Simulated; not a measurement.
# C₂H₅FGe: a spread of methods and bases

How do the results and run time of C₂H₅FGe respond when the settings are drawn wide?

The runs use an electronic-structure code, Gaussian basis; the settings change from run to run.

## 1. The geometry

The structure was relaxed beforehand with PBE0-D4 in a triple-zeta def2 set.

SMILES `F[CH]1[CH2][GeH2]1`, 9 atoms, charge 0, spin multiplicity 1.

Atoms are counted from 1 here; the program's logs count them from 0.

Bond lengths: F1–C2 1.368 Å, C2–C3 1.506 Å, C2–Ge4 1.954 Å, C2–H5 1.087 Å, C3–Ge4 1.959 Å, C3–H6 1.086 Å, C3–H7 1.085 Å, Ge4–H8 1.523 Å, Ge4–H9 1.521 Å. Angles: F1–C2–C3 116.3°, F1–C2–Ge4 122.2°, F1–C2–H5 110.7°, C3–C2–Ge4 67.5°, C3–C2–H5 116.5°, Ge4–C2–H5 117.4°, C2–C3–Ge4 67.2°, C2–C3–H6 114.2°, C2–C3–H7 118.2°, Ge4–C3–H6 112.8°, Ge4–C3–H7 123.2°, H6–C3–H7 113.6°, C2–Ge4–C3 45.3°, C2–Ge4–H8 118.7°, C2–Ge4–H9 118.9°, C3–Ge4–H8 119.9°, C3–Ge4–H9 115.2°, H8–Ge4–H9 118.4°.

## 2. RPBE/def2-SVP

This run has atoms shaken by 0.03 Å.

File in.yaml:

```yaml
crystal:
  periodic: [false, false, false]
  atoms:
    - {symbol: F, position_ang: [0.583436, -0.285102, -2.025037]}
    - {symbol: C, position_ang: [0.046715, 0.270966, -0.883778]}
    - {symbol: C, position_ang: [0.863673, 0.332630, 0.352424]}
    - {symbol: Ge, position_ang: [-0.920155, -0.659606, 0.577812]}
    - {symbol: H, position_ang: [-0.382748, 1.326893, -1.226978]}
    - {symbol: H, position_ang: [1.659189, -0.327120, 0.348722]}
    - {symbol: H, position_ang: [1.057659, 1.261281, 0.847138]}
    - {symbol: H, position_ang: [-2.015642, 0.037148, 1.202415]}
    - {symbol: H, position_ang: [-0.772305, -2.139326, 0.685094]}
basis:
  gaussian: {orbitals: def2-SVP}
hamiltonian: {xc: {name: RPBE}}
```

On the command line:

```sh
dft run in.yaml --threads 4 --pin off --events-out ev --progress --plain --max-ram 10444MiB
```

What it wrote:

```text
Functional definition: RPBE
  name "RPBE"
  cite "Hammer, Hansen & Nørskov, Phys. Rev. B 59, 7413 (1999) doi:10.1103/PhysRevB.59.7413"
  cite "Perdew, Burke & Ernzerhof, Phys. Rev. Lett. 77, 3865 (1996) doi:10.1103/PhysRevLett.77.3865"
  parameter kappa = 0.804
  parameter beta = 0.06672455060314922
  exchange = rpbe_x(kappa = kappa, mu = beta*pi^2/3)
  correlation = pbe_c(beta = beta)
1105 factors; their error is unknown
mean field evaluation 1: about -61365.4157 eV, gradient 6.2e1 eV
mean field evaluation 2: about -61333.7181 eV, gradient 1.1e2 eV
mean field evaluation 4: about -61374.4824 eV, gradient 1.1e1 eV
mean field evaluation 8: about -61374.8411 eV, gradient 2.2e-1 eV
mean field evaluation 16: about -61374.7700 eV, gradient 2.2e-4 eV
mean field -61374.76998157 eV, -2255.4811955093 hartree, gradient 3.3e-5 eV, S^2 0.000000; 0 other end points of the search recorded, 0 dependent functions left out
reference -61374.77001193 eV, -2255.4811966250 hartree; 29, 29 occupied and 70, 70 virtual orbitals, 1105 factors
Total energy: -61374.77001193 eV, -2255.4811966250 hartree
```

Wall time 0.81 s (4 threads of Arm Neoverse V2, shared host); peak memory 0.42 GiB.

## 3. B2GP-PLYP/aug-pcseg-2

This run has relativity set to none.

File in.yaml:

```yaml
crystal:
  periodic: [false, false, false]
  atoms:
    - {symbol: F, position_ang: [0.576071, -0.299954, -1.963816]}
    - {symbol: C, position_ang: [0.026402, 0.347006, -0.891234]}
    - {symbol: C, position_ang: [0.834020, 0.335546, 0.380382]}
    - {symbol: Ge, position_ang: [-0.871736, -0.611664, 0.555887]}
    - {symbol: H, position_ang: [-0.390617, 1.305055, -1.191644]}
    - {symbol: H, position_ang: [1.687205, -0.336037, 0.359509]}
    - {symbol: H, position_ang: [1.038913, 1.283487, 0.866307]}
    - {symbol: H, position_ang: [-2.044225, 0.058140, 1.260457]}
    - {symbol: H, position_ang: [-0.767531, -2.127878, 0.607152]}
basis:
  gaussian: {orbitals: aug-pcseg-2}
hamiltonian: {xc: {name: B2GP-PLYP}, pseudopotentials: {relativity: none}}
output: {forces: true}
```

The command is unchanged.

What it wrote (excerpt; [...] marks lines left out):

```text
Functional definition: B2GP-PLYP
  name "B2GP-PLYP"
  cite "Karton, Tarnopolsky, Lamère, Schatz & Martin, J. Phys. Chem. A 112, 12868 (2008) doi:10.1021/jp801805p"
  cite "Becke, Phys. Rev. A 38, 3098 (1988) doi:10.1103/PhysRevA.38.3098"
  cite "Lee, Yang & Parr, Phys. Rev. B 37, 785 (1988) doi:10.1103/PhysRevB.37.785"
[...]
1922 factors; integrals over basis functions are off by at most 1.0e-3 eV
[...]
mean field -61363.82683223 eV, -2255.0790421886 hartree, gradient 2.8e-6 eV, S^2 0.000000; 0 other end points of the search recorded, 0 dependent functions left out
12 core orbitals not correlated: weight in the atoms' cores, before any rotation towards them, 1.000 or more for the frozen orbitals, at most 0.000 for the correlated occupied ones
reference -61363.82697351 eV, -2255.0790473808 hartree; 17, 17 occupied and 283, 283 virtual orbitals, 1922 factors
second order -24.63375888 eV of doubles, -0.00000000 eV of singles
[...]
Total energy: -61372.69512671 eV, -2255.4049459997 hartree
Atom 0 at     0.576071    -0.299954    -1.963816 Å, force     0.112935    -0.122915    -0.190230 eV/Å
Atom 1 at     0.026402     0.347006    -0.891234 Å, force    -0.254120     0.291426     0.145455 eV/Å
Atom 2 at     0.834020     0.335546     0.380382 Å, force     0.228419     0.067560     0.118362 eV/Å
Atom 3 at    -0.871736    -0.611664     0.555887 Å, force    -0.101865    -0.090495     0.069970 eV/Å
Atom 4 at    -0.390617     1.305055    -1.191644 Å, force     0.091716    -0.183944     0.057382 eV/Å
Atom 5 at     1.687205    -0.336037     0.359509 Å, force    -0.149650     0.099400    -0.004989 eV/Å
Atom 6 at     1.038913     1.283487     0.866307 Å, force    -0.046800    -0.160456    -0.094919 eV/Å
Atom 7 at    -2.044225     0.058140     1.260457 Å, force     0.137357    -0.081780    -0.088863 eV/Å
Atom 8 at    -0.767531    -2.127878     0.607152 Å, force    -0.017991     0.181204    -0.012168 eV/Å
Dipole moment:    -0.136810     0.127274     0.327660 e Å
```

Wall time 30 s (4 threads of Arm Neoverse V2, shared host); peak memory 1.4 GiB.

Largest force 0.413 eV/Å, dipole 1.81 D.

## 4. RPA/def2-mTZVPP

Set apart from the defaults: high accuracy.

Changes to in.yaml since step 3:

```diff
@@ -13,4 +13,5 @@
 basis:
-  gaussian: {orbitals: aug-pcseg-2}
-hamiltonian: {xc: {name: B2GP-PLYP}, pseudopotentials: {relativity: none}}
-output: {forces: true}
+  gaussian: {orbitals: def2-mTZVPP}
+hamiltonian: {xc: {name: PBE}}
+correlation: {method: rpa}
+accuracy: high
```

Launched as before.

What it wrote (excerpt; [...] marks lines left out):

```text
Functional definition: PBE
  name "PBE"
  cite "Perdew, Burke & Ernzerhof, Phys. Rev. Lett. 77, 3865 (1996) doi:10.1103/PhysRevLett.77.3865"
  parent pbe
[...]
2574 factors; integrals over basis functions are off by at most 4.6e-9 eV
[...]
mean field -61376.52413283 eV, -2255.5456593792 hartree, gradient 4.5e-8 eV, S^2 0.000000; 0 other end points of the search recorded, 0 dependent functions left out
12 core orbitals not correlated: weight in the atoms' cores, before any rotation towards them, 1.000 or more for the frozen orbitals, at most 0.000 for the correlated occupied ones
reference -61317.52327359 eV, -2253.3774177944 hartree; 17, 17 occupied and 94, 94 virtual orbitals, 2574 factors
Total energy: -61348.37578924 eV, -2254.5112268319 hartree
```

Run time: 7 s. Hardware: 4 threads of Arm Neoverse V2, shared host; peak memory 0.71 GiB.

## 5. r2SCAN/cc-pVDZ

Set apart from the defaults: D3(BJ) dispersion, the search for lower states set to light.

Changes to in.yaml since step 4:

```diff
@@ -13,5 +13,5 @@
 basis:
-  gaussian: {orbitals: def2-mTZVPP}
-hamiltonian: {xc: {name: PBE}}
-correlation: {method: rpa}
-accuracy: high
+  gaussian: {orbitals: cc-pVDZ}
+hamiltonian: {xc: {name: r2SCAN}, dispersion: d3bj}
+scf: {lower_state_search: light}
+output: {forces: true}
```

Same command.

What it wrote (excerpt; [...] marks lines left out):

```text
Warning: the engine holds no damping parameters fitted to this dispersion correction and functional, so the run takes those fitted to r2scan beside the three-body term, which d3bj leaves out (hamiltonian.dispersion, under Limitations)
Functional definition: r2SCAN
  name "r2SCAN"
  cite "Furness, Kaplan, Ning, Perdew & Sun, J. Phys. Chem. Lett. 11, 8208 (2020) doi:10.1021/acs.jpclett.0c02405"
  cite "Furness, Kaplan, Ning, Perdew & Sun, J. Phys. Chem. Lett. 11, 9248 (2020) doi:10.1021/acs.jpclett.0c03077"
  parent r2scan
[...]
1161 factors; their error is unknown
[...]
mean field -61385.31218437 eV, -2255.8686143164 hartree, gradient 2.1e-5 eV, S^2 0.000000; 0 other end points of the search recorded, 0 dependent functions left out
[...]
reference -61385.31219339 eV, -2255.8686146479 hartree; 29, 29 occupied and 65, 65 virtual orbitals, 1161 factors
Total energy: -61385.35403846 eV, -2255.8701524259 hartree
Atom 0 at     0.576071    -0.299954    -1.963816 Å, force     0.167406    -0.275099    -0.318258 eV/Å
Atom 1 at     0.026402     0.347006    -0.891234 Å, force     0.050649     0.009846     0.147108 eV/Å
Atom 2 at     0.834020     0.335546     0.380382 Å, force    -0.132095    -0.001053    -0.041103 eV/Å
Atom 3 at    -0.871736    -0.611664     0.555887 Å, force    -0.266649    -0.185526     0.097365 eV/Å
Atom 4 at    -0.390617     1.305055    -1.191644 Å, force    -0.184746     0.353526    -0.078697 eV/Å
Atom 5 at     1.687205    -0.336037     0.359509 Å, force     0.270308    -0.240242    -0.024523 eV/Å
Atom 6 at     1.038913     1.283487     0.866307 Å, force     0.054773     0.322191     0.187453 eV/Å
Atom 7 at    -2.044225     0.058140     1.260457 Å, force     0.005604     0.023889     0.032425 eV/Å
Atom 8 at    -0.767531    -2.127878     0.607152 Å, force     0.034751    -0.007531    -0.001770 eV/Å
Dipole moment:    -0.077916     0.134058     0.259303 e Å
```

It took 2.1 s on 4 threads of Arm Neoverse V2, shared host; peak memory 0.42 GiB.

Largest force 0.453 eV/Å, dipole 1.45 D.

## 6. B3LYP/def2-TZVP

Options: D4 dispersion, the search for lower states set to full.

Changes to in.yaml since step 5:

```diff
@@ -13,5 +13,5 @@
 basis:
-  gaussian: {orbitals: cc-pVDZ}
-hamiltonian: {xc: {name: r2SCAN}, dispersion: d3bj}
-scf: {lower_state_search: light}
+  gaussian: {orbitals: def2-TZVP}
+hamiltonian: {xc: {name: B3LYP}, dispersion: d4}
+scf: {lower_state_search: full}
 output: {forces: true}
```

Same command.

What it wrote (excerpt; [...] marks lines left out):

```text
Functional definition: B3LYP
  name "B3LYP"
  cite "Stephens, Devlin, Chabalowski & Frisch, J. Phys. Chem. 98, 11623 (1994) doi:10.1021/j100096a001"
  cite "Becke, Phys. Rev. A 38, 3098 (1988) doi:10.1103/PhysRevA.38.3098"
  cite "Lee, Yang & Parr, Phys. Rev. B 37, 785 (1988) doi:10.1103/PhysRevB.37.785"
  cite "Vosko, Wilk & Nusair, Can. J. Phys. 58, 1200 (1980) doi:10.1139/p80-159"
[...]
1125 factors; their error is unknown
[...]
mean field -61392.20818837 eV, -2256.1220377894 hartree, gradient 3.4e-5 eV, S^2 0.000000; 0 other end points of the search recorded, 0 dependent functions left out
[...]
reference -61392.20843268 eV, -2256.1220467675 hartree; 29, 29 occupied and 142, 142 virtual orbitals, 1125 factors
Total energy: -61392.46089918 eV, -2256.1313247404 hartree
Atom 0 at     0.576071    -0.299954    -1.963816 Å, force     0.171487    -0.192083    -0.339864 eV/Å
Atom 1 at     0.026402     0.347006    -0.891234 Å, force    -0.175303     0.328880     0.096465 eV/Å
Atom 2 at     0.834020     0.335546     0.380382 Å, force     0.278392     0.092469     0.097225 eV/Å
Atom 3 at    -0.871736    -0.611664     0.555887 Å, force    -0.255174    -0.185079     0.143012 eV/Å
Atom 4 at    -0.390617     1.305055    -1.191644 Å, force     0.024658    -0.033242    -0.005949 eV/Å
Atom 5 at     1.687205    -0.336037     0.359509 Å, force    -0.023151     0.044028     0.009812 eV/Å
Atom 6 at     1.038913     1.283487     0.866307 Å, force     0.005523    -0.035524    -0.022114 eV/Å
Atom 7 at    -2.044225     0.058140     1.260457 Å, force    -0.020935     0.005504     0.017061 eV/Å
Atom 8 at    -0.767531    -2.127878     0.607152 Å, force    -0.005497    -0.024951     0.004352 eV/Å
Dipole moment:    -0.119377     0.129104     0.305629 e Å
```

It took 2.5 s on 4 threads of Arm Neoverse V2, shared host; peak memory 0.42 GiB.

Largest force 0.426 eV/Å, dipole 1.69 D.

(Continued in part 2 of 2.)
